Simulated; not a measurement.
# C2H9GeNSi: one molecule under many settings, part 2 of 2

Gaussian basis; the settings change from run to run. The steps go on from the part before.

## Step 7: PBE0/6-31G*

This run has charge +1, multiplicity 2, coordinates scaled by 1.25, a grid of angular degree 23, D3(BJ) dispersion.

in.yaml reads:

```yaml
crystal:
  periodic: [false, false, false]
  atoms:
    - {symbol: C, position_ang: [-1.937753, 0.004928, 3.192548]}
    - {symbol: C, position_ang: [-0.904531, 0.706606, 2.093641]}
    - {symbol: Si, position_ang: [0.387860, -0.551429, 0.629433]}
    - {symbol: N, position_ang: [-0.033386, -0.057677, -1.418847]}
    - {symbol: Ge, position_ang: [1.456497, 0.204969, -3.146947]}
    - {symbol: H, position_ang: [-2.696588, 0.734376, 4.051516]}
    - {symbol: H, position_ang: [-2.065010, -1.345085, 3.282002]}
    - {symbol: H, position_ang: [-0.829252, 2.065667, 2.054018]}
    - {symbol: H, position_ang: [0.047771, -2.335883, 1.061784]}
    - {symbol: H, position_ang: [2.204170, -0.219480, 0.859944]}
    - {symbol: H, position_ang: [-1.242468, -0.109367, -1.777914]}
    - {symbol: H, position_ang: [3.138945, 0.690967, -2.366251]}
    - {symbol: H, position_ang: [0.803187, 1.592606, -4.308578]}
    - {symbol: H, position_ang: [1.654308, -1.417696, -4.170478]}
basis:
  gaussian: {orbitals: "6-31G*", final_grid: {core_spheres: 8, valence_spheres: 7, degree: 23}}
total_charge: 1
magnetization: {spin_polarized: true, initial_magnetization: 1}
hamiltonian: {xc: {name: PBE0}, dispersion: d3bj}
output: {forces: true}
```

Launch:

```sh
$ dft run in.yaml --threads 2 --pin off --events-out ev --progress --plain --max-ram 32768MiB --backend cpu
```

The program printed (excerpt; [...] marks lines left out):

```text
Functional definition: PBE0
  name "PBE0"
  cite "Adamo & Barone, J. Chem. Phys. 110, 6158 (1999) doi:10.1063/1.478522"
  cite "Perdew, Burke & Ernzerhof, Phys. Rev. Lett. 77, 3865 (1996) doi:10.1103/PhysRevLett.77.3865"
  parent pbe
[...]
1188 factors; integrals over basis functions are off by at most 1.0e-3 eV
[...]
mean field -68062.83882141 eV, -2501.2631920377 hartree, gradient 1.7e-5 eV, S^2 0.918114; 5 other end points of the search recorded, 0 dependent functions left out
[...]
reference -68062.83885848 eV, -2501.2631934001 hartree; 37, 36 occupied and 80, 81 virtual orbitals, 1188 factors
Total energy: -68063.14446991 eV, -2501.2744244130 hartree
Atom 0 at    -1.937753     0.004928     3.192548 Å, force     1.955896     0.844274    -2.299346 eV/Å
Atom 1 at    -0.904531     0.706606     2.093641 Å, force    -2.949467    -0.408686     2.938681 eV/Å
[...]
Atom 4 at     1.456497     0.204969    -3.146947 Å, force     1.109911     0.461104    -1.197787 eV/Å
Atom 5 at    -2.696588     0.734376     4.051516 Å, force     2.841210    -2.356749    -3.065844 eV/Å
Atom 6 at    -2.065010    -1.345085     3.282002 Å, force     0.530901     4.743354    -0.418054 eV/Å
Atom 7 at    -0.829252     2.065667     2.054018 Å, force    -0.235711    -4.690369     0.075295 eV/Å
Atom 8 at     0.047771    -2.335883     1.061784 Å, force     0.476359     2.957460    -1.137489 eV/Å
Atom 9 at     2.204170    -0.219480     0.859944 Å, force    -3.167587    -0.484875    -0.721697 eV/Å
Atom 10 at    -1.242468    -0.109367    -1.777914 Å, force     4.588955     0.251378     1.465411 eV/Å
Atom 11 at     3.138945     0.690967    -2.366251 Å, force    -2.768140    -0.780361    -0.945639 eV/Å
Atom 12 at     0.803187     1.592606    -4.308578 Å, force     0.774007    -2.122123     2.002975 eV/Å
Atom 13 at     1.654308    -1.417696    -4.170478 Å, force    -0.555033     2.314840     1.818899 eV/Å
Dipole moment:    -0.326852    -0.097023    -0.082535 e Å
```

Run time: 16 s. Hardware: 2 threads of AMD EPYC 7R13, shared host.

Largest force 4.824 eV/Å, ⟨S²⟩ 0.918. The spin excess of 0.17 shows a contaminated determinant.

## Step 8: wB97X-V/pcseg-2

Set apart from the defaults: multiplicity 3, restricted open-shell orbitals, atoms shaken by 0.03 Å, density fitting with def2-universal-jkfit, a point charge of 1.00 e beside it.

in.yaml reads:

```yaml
crystal:
  periodic: [false, false, false]
  atoms:
    - {symbol: C, position_ang: [-1.654973, -0.008595, 2.552780]}
    - {symbol: C, position_ang: [-0.796039, 0.582377, 1.670888]}
    - {symbol: Si, position_ang: [0.299495, -0.435007, 0.490467]}
    - {symbol: N, position_ang: [-0.026302, -0.050185, -1.143978]}
    - {symbol: Ge, position_ang: [1.143602, 0.122838, -2.487072]}
    - {symbol: H, position_ang: [-2.164687, 0.580488, 3.196391]}
    - {symbol: H, position_ang: [-1.652645, -1.055698, 2.619887]}
    - {symbol: H, position_ang: [-0.626236, 1.664504, 1.670655]}
    - {symbol: H, position_ang: [-0.002661, -1.833957, 0.890974]}
    - {symbol: H, position_ang: [1.763408, -0.161941, 0.677310]}
    - {symbol: H, position_ang: [-0.966479, -0.066510, -1.433935]}
    - {symbol: H, position_ang: [2.482786, 0.552416, -1.881292]}
    - {symbol: H, position_ang: [0.705175, 1.281272, -3.454862]}
    - {symbol: H, position_ang: [1.370690, -1.164757, -3.332946]}
basis:
  gaussian: {orbitals: pcseg-2, fitting: {mean_field: def2-universal-jkfit}, point_charges: [{charge: 1.00, position_ang: [6.523, -0.703, -0.543]}]}
magnetization: {spin_polarized: false, initial_magnetization: 2}
hamiltonian: {xc: {name: wB97X-V}}
```

Launch:

```sh
$ dft run in.yaml --threads 2 --pin off --events-out ev --progress --plain --max-ram 32768MiB --backend cuda --devices 0, --max-vram 18GiB
```

The program printed (excerpt; [...] marks lines left out):

```text
Functional definition: wB97X-V
  name "wB97X-V"
  cite "Mardirossian & Head-Gordon, Phys. Chem. Chem. Phys. 16, 9904 (2014) doi:10.1039/C3CP54374A"
  cite "Becke, J. Chem. Phys. 107, 8554 (1997) doi:10.1063/1.475007"
  cite "Vydrov & Van Voorhis, J. Chem. Phys. 133, 244103 (2010) doi:10.1063/1.3521275"
[...]
      + integral(e_c_pw_opposite_spin*poly(b97_u_opposite, cos0, cos1)) + vv10(b, c)
783 factors; integrals over basis functions are off by at most 1.2e0 eV
783 factors; integrals over basis functions are off by at most 2.2e-6 eV
[...]
mean field -68097.89545906 eV, -2502.5514997089 hartree, gradient 7.6e-5 eV, S^2 2.000000; 0 other end points of the search recorded, 0 dependent functions left out
reference -68097.89545661 eV, -2502.5514996191 hartree; 38, 36 occupied and 255, 257 virtual orbitals, 783 factors
Total energy: -68097.89545661 eV, -2502.5514996191 hartree
```

Wall time 17 s (1 × H100 (card shared with other runs) with 2 threads of AMD EPYC 7R13, shared host); peak host memory 1 GiB.

## Step 9: revPBE0/aug-pcseg-2

Options: multiplicity 3, atoms shaken by 0.15 Å, a point charge of 1.00 e beside it, D4 dispersion, high accuracy, the search for lower states set to light.

in.yaml reads:

```yaml
crystal:
  periodic: [false, false, false]
  atoms:
    - {symbol: C, position_ang: [-1.701085, -0.318223, 2.742571]}
    - {symbol: C, position_ang: [-0.696828, 0.616815, 1.706605]}
    - {symbol: Si, position_ang: [0.216670, -0.274241, 0.633655]}
    - {symbol: N, position_ang: [0.121286, -0.022524, -1.066936]}
    - {symbol: Ge, position_ang: [1.062195, 0.330082, -2.097440]}
    - {symbol: H, position_ang: [-2.085733, 1.146776, 3.329843]}
    - {symbol: H, position_ang: [-1.593732, -1.090277, 2.525434]}
    - {symbol: H, position_ang: [-0.736123, 1.510849, 1.779356]}
    - {symbol: H, position_ang: [0.002646, -1.821240, 0.848040]}
    - {symbol: H, position_ang: [1.822436, -0.051576, 0.816241]}
    - {symbol: H, position_ang: [-0.921703, -0.017465, -1.223501]}
    - {symbol: H, position_ang: [2.206304, 0.813379, -2.008493]}
    - {symbol: H, position_ang: [0.477935, 1.300645, -3.293774]}
    - {symbol: H, position_ang: [1.386397, -1.034305, -3.213731]}
basis:
  gaussian: {orbitals: aug-pcseg-2, point_charges: [{charge: 1.00, position_ang: [6.254, -0.631, 0.641]}]}
magnetization: {spin_polarized: true, initial_magnetization: 2}
hamiltonian: {xc: {name: revPBE0}, dispersion: d4}
accuracy: high
scf: {lower_state_search: light}
```

Same command.

The program printed (excerpt; [...] marks lines left out):

```text
Functional definition: revPBE0
  name "revPBE0"
  cite "Zhang & Yang, Phys. Rev. Lett. 80, 890 (1998) doi:10.1103/PhysRevLett.80.890"
  cite "Adamo & Barone, J. Chem. Phys. 110, 6158 (1999) doi:10.1063/1.478522"
  cite "Perdew, Burke & Ernzerhof, Phys. Rev. Lett. 77, 3865 (1996) doi:10.1103/PhysRevLett.77.3865"
[...]
6750 factors; integrals over basis functions are off by at most 4.4e-9 eV
[...]
mean field -68086.15136086 eV, -2502.1199120605 hartree, gradient 9.2e-8 eV, S^2 2.060910; 0 other end points of the search recorded, 0 dependent functions left out
reference -68086.15137114 eV, -2502.1199124383 hartree; 38, 36 occupied and 416, 418 virtual orbitals, 6750 factors
Total energy: -68086.94257067 eV, -2502.1489884848 hartree
```

Wall time 22 s (1 × H100 (card shared with other runs) with 2 threads of AMD EPYC 7R13, shared host); peak host memory 1.7 GiB.

⟨S²⟩ 2.061.

## Step 10: wB97X-V/cc-pVTZ-DK

in.yaml reads:

```yaml
crystal:
  periodic: [false, false, false]
  atoms:
    - {symbol: C, position_ang: [-1.550203, 0.003942, 2.554039]}
    - {symbol: C, position_ang: [-0.723625, 0.565285, 1.674913]}
    - {symbol: Si, position_ang: [0.310288, -0.441143, 0.503547]}
    - {symbol: N, position_ang: [-0.026709, -0.046142, -1.135078]}
    - {symbol: Ge, position_ang: [1.165197, 0.163975, -2.517558]}
    - {symbol: H, position_ang: [-2.157270, 0.587501, 3.241213]}
    - {symbol: H, position_ang: [-1.652008, -1.076068, 2.625602]}
    - {symbol: H, position_ang: [-0.663402, 1.652533, 1.643215]}
    - {symbol: H, position_ang: [0.038217, -1.868707, 0.849427]}
    - {symbol: H, position_ang: [1.763336, -0.175584, 0.687955]}
    - {symbol: H, position_ang: [-0.993975, -0.087494, -1.422331]}
    - {symbol: H, position_ang: [2.511156, 0.552774, -1.893001]}
    - {symbol: H, position_ang: [0.642550, 1.274085, -3.446862]}
    - {symbol: H, position_ang: [1.323447, -1.134157, -3.336383]}
basis:
  gaussian: {orbitals: cc-pVTZ-DK}
hamiltonian: {xc: {name: wB97X-V}}
```

Same command.

The program printed (excerpt; [...] marks lines left out):

```text
Functional definition: wB97X-V
  name "wB97X-V"
  cite "Mardirossian & Head-Gordon, Phys. Chem. Chem. Phys. 16, 9904 (2014) doi:10.1039/C3CP54374A"
  cite "Becke, J. Chem. Phys. 107, 8554 (1997) doi:10.1063/1.475007"
  cite "Vydrov & Van Voorhis, J. Chem. Phys. 133, 244103 (2010) doi:10.1063/1.3521275"
[...]
      + integral(e_c_pw_opposite_spin*poly(b97_u_opposite, cos0, cos1)) + vv10(b, c)
1736 factors; their error is unknown
416 factors; integrals over basis functions are off by at most 8.9e-6 eV
[...]
mean field -68712.96740798 eV, -2525.1549769211 hartree, gradient 2.7e-5 eV, S^2 0.000000; 0 other end points of the search recorded, 0 dependent functions left out
reference -68712.96740535 eV, -2525.1549768245 hartree; 37, 37 occupied and 256, 256 virtual orbitals, 1736 factors
Total energy: -68712.96740535 eV, -2525.1549768245 hartree
Relativity: scalar
```

Wall time 5.5 s (1 × H100 (card shared with other runs) with 2 threads of AMD EPYC 7R13, shared host); peak host memory 0.92 GiB.

## Step 11: The runs in one table

```csv
level,charge,multiplicity,geometry,functions,energy (eV),time
PBEsol/cc-pVTZ,0,1,shaken,293,-68020.255,2.9 s
PBE/def2-TZVPP,0,1,relaxed,309,-68090.952,4.8 s
revPBE/cc-pVTZ-DK,0,3,relaxed,293,-68709.437,19 s
PBEsol/def2-SVP,0,1,relaxed,137,-68005.495,2.4 s
PBE/pcseg-2,0,1,shaken,293,-68091.821,6 s
PBE0/6-31G*,1,2,scaled,117,-68063.144,16 s
wB97X-V/pcseg-2,0,3,"shaken, point charge",293,-68097.895,17 s
revPBE0/aug-pcseg-2,0,3,"shaken, point charge",454,-68086.943,22 s
wB97X-V/cc-pVTZ-DK,0,1,relaxed,293,-68712.967,5.5 s
```

## Step 12: What came out

What follows sums up all 2 parts.

```
                                         quantity                      value
                                             runs                          9
                                         quickest     PBEsol/def2-SVP, 2.4 s
                                          slowest  revPBE0/aug-pcseg-2, 22 s
spread of total energies, same state and geometry                   707.5 eV
                  dipole, same state and geometry             1.08 to 1.13 D
```

**Reading.** revPBE0/aug-pcseg-2 took 9 times as long as PBEsol/def2-SVP. The jobs differ in tasks and options as well as level. The totals spread over 707 eV; they can't be compared across methods or bases. Some of these runs are scalar-relativistic and others not, which shifts the totals of all-electron atoms past neon by several eV an atom and more; core potentials, where a basis has them, take the core out of the total altogether. At the PBE0-D4/def2-TZVP geometry and in the same state, the sound runs without point charges leave forces up to 0.78 eV/Å (PBEsol/def2-SVP), against 7.1 eV/Å where the atoms were moved.
